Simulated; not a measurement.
**CH5GeO+ (SMILES [CH2]1[OH+][GeH2]1): one structure at several levels**

The atoms stand at a structure displaced at random from a GFN2-xTB minimum. How far do the functionals agree with CCSD(T) there?

Program: an electronic-structure code, Gaussian basis. Level of theory: single points in def2-TZVPP. These are calculated values, not measurements.

Correlated methods freeze the cores. Filled d shells of the heavier atoms are correlated.

**1. Starting geometry**

SMILES `[CH2]1[OH+][GeH2]1`, 8 atoms, charge 1, spin multiplicity 1.

Atoms are counted from 1 here; the program's logs count them from 0.

Bond lengths: C1–O2 1.363 Å, C1–Ge3 1.863 Å, C1–H4 1.122 Å, C1–H5 1.279 Å, O2–Ge3 2.121 Å, O2–H6 0.916 Å, Ge3–H7 1.367 Å, Ge3–H8 1.710 Å. Angles: O2–C1–Ge3 80.6°, O2–C1–H4 94.3°, O2–C1–H5 111.5°, Ge3–C1–H4 116.4°, Ge3–C1–H5 124.7°, H4–C1–H5 116.1°, C1–O2–Ge3 60.0°, C1–O2–H6 112.8°, Ge3–O2–H6 117.0°, C1–Ge3–O2 39.3°, C1–Ge3–H7 122.7°, C1–Ge3–H8 103.4°, O2–Ge3–H7 101.7°, O2–Ge3–H8 89.6°, H7–Ge3–H8 119.2°.

As a file:

```
C    -0.4907    0.2809   -0.5553
O    -0.2884    0.5736    0.7601
Ge    0.4806   -1.2275   -0.0548
H    -1.6057    0.2114   -0.4547
H    -0.0514    1.2114   -1.3146
H     0.3051    1.2600    0.8834
H    -0.0003   -2.1571    0.8245
H     2.0695   -0.6279    0.1489
```

**2. CCSD(T)/def2-TZVPP**

run/in.yaml

```yaml
crystal:
  periodic: [false, false, false]
  atoms:
    - {symbol: C, position_ang: [-0.490700, 0.280900, -0.555300]}
    - {symbol: O, position_ang: [-0.288400, 0.573600, 0.760100]}
    - {symbol: Ge, position_ang: [0.480600, -1.227500, -0.054800]}
    - {symbol: H, position_ang: [-1.605700, 0.211400, -0.454700]}
    - {symbol: H, position_ang: [-0.051400, 1.211400, -1.314600]}
    - {symbol: H, position_ang: [0.305100, 1.260000, 0.883400]}
    - {symbol: H, position_ang: [-0.000300, -2.157100, 0.824500]}
    - {symbol: H, position_ang: [2.069500, -0.627900, 0.148900]}
basis:
  gaussian: {orbitals: def2-TZVPP}
total_charge: 1
correlation: {method: ccsd_t}
output: {forces: true}
```

The command line of these runs was not kept.

The log of the run:

```text
Functional definition: HF
  name "HF"
  cite "Fock, Z. Phys. 61, 126 (1930) doi:10.1007/BF01340294"
  parent pbe
  exchange = exact_x
  correlation = 0
1097 factors; integrals over basis functions are off by at most 8.7e-4 eV
mean field evaluation 1: about -59604.7241 eV, gradient 5.8e1 eV
mean field evaluation 2: about -59604.9297 eV, gradient 5.8e1 eV
mean field evaluation 4: about -59611.5055 eV, gradient 4.4e0 eV
mean field evaluation 8: about -59611.5777 eV, gradient 3.4e-1 eV
mean field evaluation 16: about -59604.7244 eV, gradient 5.8e1 eV
mean field -59611.57899932 eV, -2190.6851220454 hartree, gradient 4.9e-6 eV, S^2 0.000000; 0 other end points of the search recorded, 0 dependent functions left out
11 core orbitals not correlated: weight in the atoms' cores, before any rotation towards them, 1.000 or more for the frozen orbitals, at most 0.000 for the correlated occupied ones
reference -59611.57899932 eV, -2190.6851220454 hartree; 14, 14 occupied and 155, 155 virtual orbitals, 1097 factors
second order -17.83553201 eV of doubles, -0.00000000 eV of singles
cycle   1  -17.78123797 eV  change    5.4e-2 eV  update   1.1e-1
cycle   2  -18.30938058 eV  change   -5.3e-1 eV  update   3.4e-2
cycle   3  -18.43877949 eV  change   -1.3e-1 eV  update   2.2e-2
cycle   4  -18.42705788 eV  change    1.2e-2 eV  update   7.2e-3
cycle   5  -18.42363620 eV  change    3.4e-3 eV  update   4.4e-3
cycle   6  -18.42588325 eV  change   -2.2e-3 eV  update   1.6e-3
cycle   7  -18.42538687 eV  change    5.0e-4 eV  update   5.8e-4
cycle   8  -18.42522668 eV  change    1.6e-4 eV  update   2.0e-4
cycle   9  -18.42530886 eV  change   -8.2e-5 eV  update   8.0e-5
cycle  10  -18.42530587 eV  change    3.0e-6 eV  update   2.9e-5
cycle  11  -18.42530039 eV  change    5.5e-6 eV  update   1.2e-5
cycle  12  -18.42531206 eV  change   -1.2e-5 eV  update   4.7e-6
perturbative correction -0.70165345 eV, -0.0257852885 hartree
the calculation of the forces begins
working
Total energy: -59630.70596482 eV, -2191.3880250629 hartree
Atom 0 at    -0.490700     0.280900    -0.555300 Å, force    -2.666628     3.826505    -4.474244 eV/Å
Atom 1 at    -0.288400     0.573600     0.760100 Å, force    -0.095301    -1.515103     3.267710 eV/Å
Atom 2 at     0.480600    -1.227500    -0.054800 Å, force     4.611537     3.165411    -1.037274 eV/Å
Atom 3 at    -1.605700     0.211400    -0.454700 Å, force     0.750743    -0.418449    -1.983278 eV/Å
Atom 4 at    -0.051400     1.211400    -1.314600 Å, force    -1.397172    -3.203052     1.894283 eV/Å
Atom 5 at     0.305100     1.260000     0.883400 Å, force     2.179914     2.158750     0.682597 eV/Å
Atom 6 at    -0.000300    -2.157100     0.824500 Å, force    -1.424626    -2.793798     2.103892 eV/Å
Atom 7 at     2.069500    -0.627900     0.148900 Å, force    -1.958466    -1.220265    -0.453685 eV/Å
Dipole moment:     0.090951     0.181260    -0.157320 e Å
```

Wall time 1.8 min (4 threads, shared host); peak memory 3.3 GiB.

**3. PBE0-D4/def2-TZVPP**

run/in.yaml: that of step 2 with these lines changed.

```diff
@@ -14,3 +14,3 @@
 total_charge: 1
-correlation: {method: ccsd_t}
-output: {forces: true}
+hamiltonian: {xc: pbe0, dispersion: d4}
+output: {forces: true, orbitals: {seedname: orbitals}}
```

The log of the run:

```text
Functional definition: PBE0
  name "PBE0"
  cite "Adamo & Barone, J. Chem. Phys. 110, 6158 (1999) doi:10.1063/1.478522"
  cite "Perdew, Burke & Ernzerhof, Phys. Rev. Lett. 77, 3865 (1996) doi:10.1103/PhysRevLett.77.3865"
[... 1 set-up line as earlier in the session ...]
  parameter a = 0.25
  parameter kappa = 0.804
  parameter beta = 0.06672455060314922
  exchange = (1 - a)*pbe_x(kappa = kappa, mu = beta*pi^2/3) + a*exact_x
  correlation = pbe_c(beta = beta)
1027 factors; their error is unknown
mean field evaluation 1: about -59647.9768 eV, gradient 9.0e1 eV
mean field evaluation 2: about -59579.8396 eV, gradient 1.8e2 eV
mean field evaluation 4: about -59663.1090 eV, gradient 1.8e1 eV
mean field evaluation 8: about -59663.7267 eV, gradient 7.3e-2 eV
mean field evaluation 16: about -59663.9961 eV, gradient 1.9e-5 eV
mean field -59663.99612515 eV, -2192.6114158902 hartree, gradient 1.9e-5 eV, S^2 0.000000; 0 other end points of the search recorded, 0 dependent functions left out
the calculation of the forces begins
reference -59663.99615105 eV, -2192.6114168421 hartree; 25, 25 occupied and 155, 155 virtual orbitals, 1027 factors
Total energy: -59664.08045907 eV, -2192.6145151045 hartree
Atom 0 at    -0.490700     0.280900    -0.555300 Å, force    -2.457005     3.817854    -3.917545 eV/Å
Atom 1 at    -0.288400     0.573600     0.760100 Å, force    -0.128073    -1.488375     2.736664 eV/Å
Atom 2 at     0.480600    -1.227500    -0.054800 Å, force     4.532519     3.272637    -1.273901 eV/Å
Atom 3 at    -1.605700     0.211400    -0.454700 Å, force     0.724881    -0.408940    -1.967195 eV/Å
Atom 4 at    -0.051400     1.211400    -1.314600 Å, force    -1.422553    -3.214424     1.889713 eV/Å
Atom 5 at     0.305100     1.260000     0.883400 Å, force     2.114598     2.114670     0.725445 eV/Å
Atom 6 at    -0.000300    -2.157100     0.824500 Å, force    -1.477898    -2.906161     2.229802 eV/Å
Atom 7 at     2.069500    -0.627900     0.148900 Å, force    -1.886469    -1.187260    -0.422983 eV/Å
Dipole moment:     0.087033     0.194459    -0.146856 e Å
```

It took 1.1 s on 4 threads, shared host; peak memory 0.4 GiB.

**4. wB97M-V/def2-TZVPP**

run/in.yaml: that of step 3 with these lines changed.

```diff
@@ -14,3 +14,3 @@
 total_charge: 1
-hamiltonian: {xc: pbe0, dispersion: d4}
-output: {forces: true, orbitals: {seedname: orbitals}}
+hamiltonian: {xc: {name: wB97M-V}}
+output: {forces: true}
```

The log of the run:

```text
Functional definition: wB97M-V
  name "wB97M-V"
  cite "Mardirossian & Head-Gordon, J. Chem. Phys. 144, 214110 (2016) doi:10.1063/1.4952647"
  cite "Becke, J. Chem. Phys. 107, 8554 (1997) doi:10.1063/1.475007"
  cite "Vydrov & Van Voorhis, J. Chem. Phys. 133, 244103 (2010) doi:10.1063/1.3521275"
  # Of w^i u^j: cxij and so on, Table III.
  parameter omega = 0.3/bohr
  parameter cx = 0.15
  parameter cx01 = 1.007
  parameter cx10 = 0.259
  parameter css00 = 0.443
  parameter css04 = -1.437
  parameter css10 = -4.535
  parameter css20 = -3.390
  parameter css43 = 4.278
  parameter cos00 = 1.000
  parameter cos10 = 1.358
  parameter cos20 = 2.924
  parameter cos21 = -8.812
  parameter cos60 = -1.390
  parameter cos61 = 9.142
  parameter b = 6.0
  parameter c = 0.01
  gx(w, u) = 1 - cx + cx01*u + cx10*w
  gss(w, u) = css00 + css04*u^4 + css10*w + css20*w^2 + css43*w^4*u^3
  gos(w, u) = cos00 + cos10*w + (cos20 + cos21*u)*w^2 + (cos60 + cos61*u)*w^6
  exchange = spin_sum(e_x_unif_sr(omega)*gx(b97_w, b97_u_x)) + cx*exact_x_sr(omega) + exact_x_lr(omega)
  correlation = spin_sum(e_c_pw_mod_same_spin*gss(b97_w, b97_u_same))
      + integral(e_c_pw_mod_opposite_spin*gos(b97_w_opposite, b97_u_opposite)) + vv10(b, c)
1012 factors; their error is unknown
232 factors; integrals over basis functions are off by at most 9.2e-6 eV
mean field evaluation 1: about -59658.3585 eV, gradient 7.9e1 eV
mean field evaluation 2: about -59643.1372 eV, gradient 1.2e2 eV
mean field evaluation 4: about -59669.8250 eV, gradient 6.0e0 eV
mean field evaluation 8: about -59669.9060 eV, gradient 1.4e-1 eV
mean field evaluation 16: about -59670.0583 eV, gradient 1.1e-4 eV
mean field -59670.05825258 eV, -2192.8341949641 hartree, gradient 3.8e-5 eV, S^2 0.000000; 0 other end points of the search recorded, 0 dependent functions left out
the calculation of the forces begins
reference -59670.05829341 eV, -2192.8341964647 hartree; 25, 25 occupied and 155, 155 virtual orbitals, 1012 factors
Total energy: -59670.05829341 eV, -2192.8341964647 hartree
Atom 0 at    -0.490700     0.280900    -0.555300 Å, force    -2.556052     3.757853    -4.241399 eV/Å
Atom 1 at    -0.288400     0.573600     0.760100 Å, force    -0.042570    -1.482762     2.985190 eV/Å
Atom 2 at     0.480600    -1.227500    -0.054800 Å, force     4.583783     3.288848    -1.078240 eV/Å
Atom 3 at    -1.605700     0.211400    -0.454700 Å, force     0.799710    -0.394206    -1.976073 eV/Å
Atom 4 at    -0.051400     1.211400    -1.314600 Å, force    -1.438539    -3.248607     1.934669 eV/Å
Atom 5 at     0.305100     1.260000     0.883400 Å, force     2.095937     2.143432     0.732695 eV/Å
Atom 6 at    -0.000300    -2.157100     0.824500 Å, force    -1.424140    -2.817130     2.106278 eV/Å
Atom 7 at     2.069500    -0.627900     0.148900 Å, force    -2.018127    -1.247428    -0.463120 eV/Å
Dipole moment:     0.094349     0.165690    -0.159166 e Å
```

Run time: 2.8 s. Hardware: 4 threads, shared host; peak memory 0.51 GiB.

**5. r2SCAN-D4/def2-TZVPP**

run/in.yaml: that of step 4 with these lines changed.

```diff
@@ -14,3 +14,3 @@
 total_charge: 1
-hamiltonian: {xc: {name: wB97M-V}}
+hamiltonian: {xc: r2scan, dispersion: d4}
 output: {forces: true}
```

The log of the run:

```text
Functional definition: r2SCAN
  name "r2SCAN"
  cite "Furness, Kaplan, Ning, Perdew & Sun, J. Phys. Chem. Lett. 11, 8208 (2020) doi:10.1021/acs.jpclett.0c02405"
  cite "Furness, Kaplan, Ning, Perdew & Sun, J. Phys. Chem. Lett. 11, 9248 (2020) doi:10.1021/acs.jpclett.0c03077"
  parent r2scan
  parameter k0 = 0.174
  parameter k1 = 0.065
  parameter a1 = 4.9479
  exchange = r2scan_x(k0 = k0, k1 = k1, a1 = a1)
  correlation = r2scan_c
984 factors; their error is unknown
mean field evaluation 1: about -59653.9535 eV, gradient 9.8e1 eV
mean field evaluation 2: about -59480.5925 eV, gradient 2.2e2 eV
mean field evaluation 4: about -59671.1759 eV, gradient 2.8e1 eV
mean field evaluation 8: about -59672.7176 eV, gradient 1.5e-1 eV
mean field evaluation 16: about -59672.6996 eV, gradient 8.8e-3 eV
mean field -59672.69962086 eV, -2192.9312634580 hartree, gradient 8.5e-5 eV, S^2 0.000000; 0 other end points of the search recorded, 0 dependent functions left out
the calculation of the forces begins
reference -59672.69963114 eV, -2192.9312638358 hartree; 25, 25 occupied and 155, 155 virtual orbitals, 984 factors
Total energy: -59672.72233700 eV, -2192.9320982608 hartree
Atom 0 at    -0.490700     0.280900    -0.555300 Å, force    -2.547231     3.798112    -4.144244 eV/Å
Atom 1 at    -0.288400     0.573600     0.760100 Å, force    -0.216261    -1.513943     2.998234 eV/Å
Atom 2 at     0.480600    -1.227500    -0.054800 Å, force     4.574140     3.079592    -1.274736 eV/Å
Atom 3 at    -1.605700     0.211400    -0.454700 Å, force     0.705519    -0.422289    -1.961698 eV/Å
Atom 4 at    -0.051400     1.211400    -1.314600 Å, force    -1.397504    -3.161262     1.850831 eV/Å
Atom 5 at     0.305100     1.260000     0.883400 Å, force     2.239962     2.183768     0.726903 eV/Å
Atom 6 at    -0.000300    -2.157100     0.824500 Å, force    -1.445419    -2.795993     2.198131 eV/Å
Atom 7 at     2.069500    -0.627900     0.148900 Å, force    -1.913206    -1.167986    -0.393421 eV/Å
Dipole moment:     0.066649     0.231851    -0.125533 e Å
```

Wall time 1.4 s (4 threads, shared host); peak memory 0.23 GiB.

**6. PBE-D4/def2-TZVPP**

run/in.yaml: that of step 5 with these lines changed.

```diff
@@ -14,3 +14,3 @@
 total_charge: 1
-hamiltonian: {xc: r2scan, dispersion: d4}
+hamiltonian: {xc: pbe, dispersion: d4}
 output: {forces: true}
```

The log in run was not kept; the run's report gives a total energy of -59662.557619 eV.

Wall time 0.8 s (4 threads, shared host); peak memory 0.21 GiB.

**7. HSE06-D4/def2-TZVPP**

run/in.yaml: that of step 6 with these lines changed.

```diff
@@ -14,3 +14,3 @@
 total_charge: 1
-hamiltonian: {xc: pbe, dispersion: d4}
+hamiltonian: {xc: hse06, dispersion: d4}
 output: {forces: true}
```

The log in run was not kept; the run's report gives a total energy of -59663.932840 eV.

It took 1.3 s on 4 threads, shared host; peak memory 0.42 GiB.

**8. r2SCANh-D4/def2-TZVPP**

run/in.yaml: that of step 7 with these lines changed.

```diff
@@ -14,3 +14,3 @@
 total_charge: 1
-hamiltonian: {xc: hse06, dispersion: d4}
+hamiltonian: {xc: {name: r2SCANh}, dispersion: d4}
 output: {forces: true}
```

The log in run was not kept; the run's report gives a total energy of -59672.298537 eV.

It took 1.6 s on 4 threads, shared host; peak memory 0.41 GiB.

**9. Comparison**

| method | RMS force component (eV/Å) | RMS error against CCSD(T) (eV/Å) | angle to CCSD(T) forces (°) |
| --- | --- | --- | --- |
| CCSD(T) | 2.391 | reference | reference |
| PBE0-D4 | 2.321 | 0.178 | 4.0 |
| wB97M-V | 2.359 | 0.090 | 2.0 |
| r2SCAN-D4 | 2.341 | 0.113 | 2.5 |
| PBE-D4 | 2.353 | 0.253 | 6.0 |
| HSE06-D4 | 2.321 | 0.178 | 4.0 |
| r2SCANh-D4 | 2.333 | 0.133 | 2.9 |

Energy less the free neutral atoms in their ground states at the same level (atoms from separate runs):

| method | rung | energy less atoms (eV) | from CCSD(T) (eV) |
| --- | --- | --- | --- |
| PBE-D4 | GGA | -17.771 | -1.035 |
| r2SCAN-D4 | meta-GGA | -17.350 | -0.614 |
| PBE0-D4 | hybrid | -17.149 | -0.413 |
| r2SCANh-D4 | hybrid | -17.122 | -0.386 |
| HSE06-D4 | screened hybrid | -17.173 | -0.437 |
| wB97M-V | range-separated hybrid | -17.257 | -0.521 |
| Hartree-Fock | wavefunction | -9.714 | +7.022 |
| MP2 | wavefunction | -16.939 | -0.203 |
| CCSD | wavefunction | -16.340 | +0.396 |
| CCSD(T) | wavefunction | -16.736 | 0 |

What each level took, beside its miss in the forces (shared host):

| method | time | RMS force error (eV/Å) |
| --- | --- | --- |
| CCSD(T) | 1.8 min | 0 |
| PBE0-D4 | 1.1 s | 0.178 |
| wB97M-V | 2.8 s | 0.090 |
| r2SCAN-D4 | 1.4 s | 0.113 |
| PBE-D4 | 0.8 s | 0.253 |
| HSE06-D4 | 1.3 s | 0.178 |
| r2SCANh-D4 | 1.6 s | 0.133 |

**10. What came out**

| quantity | value |
| --- | --- |
| energy less free atoms, CCSD(T)/def2-TZVPP | -16.736 eV |
| RMS force component | 2.321 to 2.391 eV/Å over the methods |
| RMS force error | PBE0-D4 0.178, wB97M-V 0.090, r2SCAN-D4 0.113, PBE-D4 0.253, HSE06-D4 0.178, r2SCANh-D4 0.133 eV/Å |
| HOMO and LUMO, PBE0-D4 | -14.28 and -8.26 eV |
| T1 diagnostic | 0.015 |

Against CCSD(T) the functionals' energies less atoms differ by -1.035 to -0.386 eV, PBE-D4 by -1.035 eV. CCSD(T) in triple zeta still lacks some correlation energy of the bonds, so part of these gaps is its own basis error and they don't rank the functionals. The forces of wB97M-V come nearest to CCSD(T), those of PBE-D4 are farthest. Frozen-core CCSD(T) forces in triple zeta carry basis errors of their own, and this is one geometry, so small gaps rank nothing.
